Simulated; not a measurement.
**TiO2: response to strain**

Aim: deform TiO2 (equal xx and yy strain of -2 %) and compute stress, forces and field gradients with LAPW, PAW and all-electron datasets made for the crystal.

Computed with an electronic-structure code (DFT LDA, scalar-relativistic, unless a step's input says otherwise).

### Step 1. The starting structure

The structure is tetragonal, space group P4_2/mnm (No. 136). Conventional cell: a = 4.594 Å, b = 4.594 Å, c = 2.959 Å, α = 90.00°, β = 90.00°, γ = 90.00°. Ti (site symmetry mmm) is surrounded by 6 O at 1.94 to 1.99 Å. O (site symmetry m2m) is surrounded by 3 Ti at 1.94 to 1.99 Å.

Structure file:

```
CELL_PARAMETERS angstrom
4.59400 0.00000 0.00000
0.00000 4.59400 0.00000
0.00000 0.00000 2.95900
ATOMIC_POSITIONS crystal
Ti 0.00000 0.00000 0.00000
Ti 0.50000 0.50000 0.50000
O 0.30600 0.30600 0.00000
O 0.19400 0.80600 0.50000
O 0.69400 0.69400 0.00000
O 0.80600 0.19400 0.50000
```

Atoms are numbered in the order of the input: Ti1, Ti2, O3, O4, O5, O6.

### Step 2. After the deformation

Space group P4_2/mnm before, P4_2/mnm after.

### Step 3. All-electron LAPW

Input file input.yaml:

```yaml
crystal:
  lattice:
    - [4.50212, 0.0, 0.0]
    - [0.0, 4.50212, 0.0]
    - [0.0, 0.0, 2.959]
  atoms:
    - { symbol: Ti, position: [0.0, 0.0, 0.0] }
    - { symbol: Ti, position: [0.5, 0.5, 0.5] }
    - { symbol: O, position: [0.306, 0.306, 0.0] }
    - { symbol: O, position: [0.194, 0.806, 0.5] }
    - { symbol: O, position: [0.694, 0.694, 0.0] }
    - { symbol: O, position: [0.806, 0.194, 0.5] }
kpoints:
  mp_grid: { grid: [7, 7, 10] }
  band_path:
    path:
      - [0.0, 0.0, 0.0]
      - [0.0, 0.5, 0.0]
      - [0.5, 0.5, 0.0]
      - [0.0, 0.0, 0.0]
      - [0.0, 0.0, 0.5]
      - [0.0, 0.5, 0.5]
      - [0.5, 0.5, 0.5]
      - [0.0, 0.0, 0.5]
      - [0.0, 0.5, 0.0]
    npoints: 5
scf:
  occupations: { method: fermi_dirac, width: 0.05 }
hamiltonian:
  xc: lda
  pseudopotentials: { kind: all_electron, lapw: { basis_error: 0.0005 } }
output:
  forces: true
  stress: true
  eigenvalues: true
```

On the command line:

```console
$ dft run input.yaml --threads 2 --pin off --max-ram 8192MiB --backend cpu --events-out ev --progress --plain --runs-dir out
```

The log of the run, shortened:

```text
LAPW: plane waves up to 10.898 Å⁻¹, error target 5.0e-4 eV per atom; small_component_spin mean_spin; O in spheres of 0.897 Å, 8 of its electrons in bands, Dirac shells []; Ti in spheres of 1.030 Å, 20 of its electrons in bands, Dirac shells []
[...]
Pseudopotentials: kind: all_electron
Pseudopotential: Ti, LAPW, valence charge 20, Koelling and Harmon's equation, gaussian nucleus
Pseudopotential: O, LAPW, valence charge 8, Koelling and Harmon's equation, gaussian nucleus
Functional definition: SPW92
[...]
Crystal: 6 atoms, lattice volume = 59.976 Å³
Basis set: ecut = 452.46067644311574 eV, 1291 PW (Γ), exchange–correlation at level 2
Bands: 44, of which v1, the nominal top of the filled ones, is band 36 counted from 1 (35 counted from 0)
Symmetry: 16 space group operations
Space group: P42/mnm (ITA 136), of the structure as read, at distance tolerance 3.9e-5 Å
k-points: 60 of 490
[...]
SCF iter   1: F=—  HF=-54531.189238 eV  |F-HF|=—  |Δ(HF+E_count)|=         —  Δρ=1.74e-1  dr2=1.86e1  ethr=2.59e-2  ⟨swp⟩=2.0  Hψ=17230  notcnv=0
[...]
the basis was enlarged: its passes take 421.5 KiB over the memory plan, 2 of 2 planned eigensolver slots
[...]
SCF iter  11: F=-54521.868286 eV  HF=-54521.868286 eV  |F-HF|=2.95e-8  |Δ(HF+E_count)|=   4.94e-7  Δρ=5.92e-6  dr2=1.81e-8  ethr=2.15e-9  ⟨swp⟩=2.0  Hψ=8100  notcnv=0
[...]
NSCF: frozen V_eff on 41 k-points
SCF converged after 11 iterations
Free energy (F): -54521.868286 eV
[...]
E sigma→0 (E₀):  -54521.868286 eV
Fermi energy:    10.610902 eV
[...]
--- Forces (eV/Å), atoms counted from 1 ---
  atom   1  Ti    -0.00000000    -0.00000000     0.00000000
  atom   2  Ti    -0.00000000     0.00000000     0.00000000
  atom   3  O     -0.20389979    -0.20389979     0.00000000
  atom   4  O      0.20389979    -0.20389979     0.00000000
  atom   5  O      0.20389979     0.20389979     0.00000000
  atom   6  O     -0.20389979     0.20389979     0.00000000
[...]
--- Stress (GPa, compression-positive) ---
        3.474066       0.000000       0.000000
        0.000000       3.474066       0.000000
        0.000000       0.000000      -2.651114
  P = ⅓ Tr σ = 1.4323 GPa (14.323 kbar)
--- Band table (eV; the first three rows and the last of 60) ---
[...]
```

Run time: 35 s. Hardware: 2 threads of Intel Xeon 6975P-C (Granite Rapids), shared host; peak memory 0.81 GiB.

Read from it: pressure 1.43 GPa; gap 1.89 eV; largest force 0.288 eV/Å.

### Step 4. PAW with frozen cores

Input file input.yaml:

```yaml
crystal:
  lattice:
    - [4.50212, 0.0, 0.0]
    - [0.0, 4.50212, 0.0]
    - [0.0, 0.0, 2.959]
  atoms:
    - { symbol: Ti, position: [0.0, 0.0, 0.0] }
    - { symbol: Ti, position: [0.5, 0.5, 0.5] }
    - { symbol: O, position: [0.306, 0.306, 0.0] }
    - { symbol: O, position: [0.194, 0.806, 0.5] }
    - { symbol: O, position: [0.694, 0.694, 0.0] }
    - { symbol: O, position: [0.806, 0.194, 0.5] }
kpoints:
  mp_grid: { grid: [7, 7, 10] }
scf:
  occupations: { method: fermi_dirac, width: 0.05 }
hamiltonian:
  xc: lda
  pseudopotentials: { kind: paw }
output:
  forces: true
  stress: true
  eigenvalues: true
  efg: { contact_densities: true }
```

On the command line:

```console
$ dft run input.yaml --threads 2 --pin off --max-ram 8192MiB --backend cpu --events-out ev --progress --plain --runs-dir out
```

The log of the run:

```text
Engine: dft
Pseudopotentials: kind: paw
Pseudopotential: Ti, paw, valence charge 12, recommended cutoff 420 eV (normal)
Pseudopotential: O, paw, valence charge 6, recommended cutoff 420 eV (normal)
Functional definition: SPW92
  exchange = slater_x
  correlation = pw_c
Crystal: 6 atoms, lattice volume = 59.976 Å³
Basis set: ecut = 420 eV, 1161 PW (Γ)
Bands: 30, of which v1, the nominal top of the filled ones, is band 24 counted from 1 (23 counted from 0)
Symmetry: 16 space group operations
Space group: P42/mnm (ITA 136), of the structure as read, at distance tolerance 3.9e-5 Å
k-points: 60 of 490
Non-local potential: Ti, projectors of the file, l = 0: 3, l = 1: 2, l = 2: 3, l = 3: 1
Non-local potential: O, projectors of the file, l = 0: 2, l = 1: 2, l = 2: 1
PAW form: soft (Blöchl's): semilocal exchange-correlation on the pseudo side does not see the compensation charge
PAW frozen core: Ti, regenerated for the run's functional, and the local potential with it (the file was generated under x = pbe(κ = 0.804, μ = 0.2195149727645171), c = pbe(β = 0.06672455060314922))
PAW frozen core: O, regenerated for the run's functional, and the local potential with it (the file was generated under x = pbe(κ = 0.804, μ = 0.2195149727645171), c = pbe(β = 0.06672455060314922))
PAW one-centre angular grid: Ti, 590 points (default); XC on 64 Gauss nodes
PAW one-centre angular grid: O, 110 points (default); XC on 64 Gauss nodes
Initial density: superposition of atomic densities (neutral atoms: chi_scale 0, normalization atom), corrected by the library's trained network
Initial wavefunctions: pseudopotential atomic-orbital guess
Functional: x = slater, c = lda
SCF iter   1: F=—  HF=-7130.427497 eV  |F-HF|=—  |Δ(HF+E_count)|=         —  Δρ=2.24e-2  dr2=2.80e-1  ethr=1.77e-3  ⟨swp⟩=5.1  Hψ=7218  notcnv=0
preconditioner: auto → Resta (q_TF=auto, 2.629 Å⁻¹)  ε∞=9.3  [insulator: Δε(μ)=1.663 eV  Ē_g=9.407 eV  σ=0.050 eV  W_gap=1.00  n_scr=18 (ndim 8)  ℏωp=27.1 eV  f_vac=0.008  D(μ)=0.00/eV (n_scr^D=0)  ε∞_Penn≈9.3]
SCF iter   2: F=—  HF=-7130.375170 eV  |F-HF|=—  |Δ(HF+E_count)|=   5.23e-2  Δρ=7.34e-3  dr2=3.32e-2  ethr=5.83e-4  ⟨swp⟩=2.0  Hψ=2580  notcnv=0  defer=60
SCF iter   3: F=—  HF=-7130.368973 eV  |F-HF|=—  |Δ(HF+E_count)|=   6.20e-3  Δρ=1.82e-3  dr2=1.08e-3  ethr=6.91e-5  ⟨swp⟩=2.1  Hψ=2465  notcnv=0  defer=60
SCF iter   4: F=—  HF=-7130.368795 eV  |F-HF|=—  |Δ(HF+E_count)|=   1.78e-4  Δρ=1.58e-4  dr2=1.14e-5  ethr=2.25e-6  ⟨swp⟩=2.4  Hψ=2471  notcnv=0  defer=60
SCF iter   5: F=—  HF=-7130.368794 eV  |F-HF|=—  |Δ(HF+E_count)|=   9.29e-7  Δρ=5.97e-5  dr2=1.15e-6  ethr=2.37e-8  ⟨swp⟩=2.0  Hψ=3180  notcnv=0  defer=60
SCF iter   6: F=—  HF=-7130.368794 eV  |F-HF|=—  |Δ(HF+E_count)|=   2.42e-8  Δρ=1.42e-5  dr2=1.21e-7  ethr=2.40e-9  ⟨swp⟩=2.4  Hψ=3088  notcnv=0  defer=60
SCF iter   7: F=-7130.368794 eV  HF=-7130.368794 eV  |F-HF|=2.29e-9  |Δ(HF+E_count)|=   3.81e-9  Δρ=3.48e-6  dr2=9.01e-9  ethr=2.08e-10  ⟨swp⟩=7.4  Hψ=6003  notcnv=0
SCF 1 converged in 7 iterations: F = -7130.368794 eV  dr2 = 9.01e-9
SCF converged after 7 iterations
Free energy (F): -7130.368794 eV
Harris-Foulkes:  -7130.368794 eV  (|F-HF|=2.29e-9)
Internal energy: -7130.368794 eV  (E = F + TS)
E sigma→0 (E₀):  -7130.368794 eV
Fermi energy:    10.324455 eV
--- Per-component energies (eV) ---
  E_band       = -372.816858
  E_kinetic    = 1246.168487
  E_local      = -3014.285656  (includes V_loc(G=0)·N_el)
  E_nonlocal   = 212.059547
  E_hartree    = 1142.969751
  E_xc         = -486.551954
  E_vxc        = -620.434514  (∫ρ·V_xc dr)
  E_paw        = -2581.474741  (= ΣΔE_a)
  E_vpaw       = -482.276058  (= ΣTr[D̂ρ^β])
  E_aug_tail   = 0.010470  (compensation charges beyond the density's cutoff)
  E_ewald      = -3650.304284
  E_core_change = 1.039587  (= ΣΔE_core)
  E_smearing   = -0.000000  (= −TS)
  E_closure    = 0.000000  (closes the sum)
  Σ components = -7130.368794   (vs F -7130.368794, Δ=0.00e0)
--- Forces (eV/Å), atoms counted from 1 ---
  atom   1  Ti     0.00000000    -0.00000000     0.00000000
  atom   2  Ti    -0.00000000     0.00000000     0.00000000
  atom   3  O     -0.19987918    -0.19987918     0.00000000
  atom   4  O      0.19987918    -0.19987918     0.00000000
  atom   5  O      0.19987918     0.19987918     0.00000000
  atom   6  O     -0.19987918     0.19987918     0.00000000
  max |Σ_I F_I| component: 1.11e-16 eV/Å
--- Stress (GPa, compression-positive) ---
        3.261553       0.000000       0.000000
        0.000000       3.261553       0.000000
        0.000000       0.000000      -2.962510
  P = ⅓ Tr σ = 1.1869 GPa (11.869 kbar)
--- PAW observables at the nuclei: V_zz in 10²¹ V/m², potentials from the cell's mean, atoms counted from 1 ---
  atom   1  Ti V_zz =    -2.242624   η = 0.4354   by run symmetry: allowed
            electrostatic potential = -2527.744877 V   contact ρ = 56426.933350 e/Å³
  atom   2  Ti V_zz =    -2.242624   η = 0.4354   by run symmetry: allowed
            electrostatic potential = -2527.744877 V   contact ρ = 56426.933350 e/Å³
  atom   3  O  V_zz =    -1.744583   η = 0.9857   by run symmetry: allowed
            electrostatic potential = -624.939176 V   contact ρ = 2125.141854 e/Å³
  atom   4  O  V_zz =    -1.744583   η = 0.9857   by run symmetry: allowed
            electrostatic potential = -624.939176 V   contact ρ = 2125.141854 e/Å³
  atom   5  O  V_zz =    -1.744583   η = 0.9857   by run symmetry: allowed
            electrostatic potential = -624.939176 V   contact ρ = 2125.141854 e/Å³
  atom   6  O  V_zz =    -1.744583   η = 0.9857   by run symmetry: allowed
            electrostatic potential = -624.939176 V   contact ρ = 2125.141854 e/Å³
--- Band table (eV; the first three rows and the last of 60) ---
  k-point 0: bands = ["-46.7494", "-46.7259", "-23.4320", "-23.4320", "-23.2294", "-23.2294", "-23.2099", "-23.1631", "-8.7576", "-7.4705", "-6.5479", "-6.5479", "3.3658", "3.7555", "4.1055", "5.3103", "5.3103", "6.7963", "6.7963", "7.2465", "8.6504", "8.9757", "8.9757", "9.4076", "11.3172", "11.6921", "11.8170", "11.9060", "11.9060", "14.1480"]
  k-point 1: bands = ["-46.7446", "-46.7222", "-23.4194", "-23.4194", "-23.2582", "-23.2276", "-23.2276", "-23.2145", "-8.6409", "-7.4016", "-6.6080", "-6.6080", "3.5157", "3.8714", "4.2238", "5.2181", "5.2181", "6.9385", "6.9947", "6.9947", "8.2155", "8.7575", "8.7575", "9.3430", "11.5851", "11.7506", "11.7854", "12.0640", "12.0640", "14.1039"]
  k-point 2: bands = ["-46.7317", "-46.7126", "-23.3850", "-23.3850", "-23.3825", "-23.3471", "-23.2239", "-23.2239", "-8.3225", "-7.2321", "-6.7641", "-6.7641", "3.9266", "4.1792", "4.5735", "5.1104", "5.1104", "6.2505", "7.3202", "7.3794", "7.3794", "8.2267", "8.2267", "9.0762", "11.6610", "11.9500", "12.0686", "12.4351", "12.4351", "13.8535"]
  k-point 59: bands = ["-46.6924", "-46.6924", "-23.6894", "-23.6870", "-23.2709", "-23.2678", "-23.2429", "-23.2425", "-7.3596", "-7.2746", "-6.9869", "-6.8983", "4.1971", "4.3666", "4.6820", "4.7991", "5.6684", "5.8054", "6.7411", "6.7414", "7.9514", "8.0108", "8.6536", "8.7105", "11.8193", "12.0612", "12.5678", "12.5694", "12.7369", "12.9838"]
```

It took 1.9 s on 2 threads of Intel Xeon 6975P-C (Granite Rapids), shared host; peak memory 0.46 GiB.

Read from it: pressure 1.19 GPa; gap on the k mesh 1.91 eV; largest force 0.283 eV/Å; Vzz Ti1 -2.24 (η = 0.44), O3 -1.74 (η = 0.99) (10²¹ V/m²).

(Continued in part 2 of 2.)
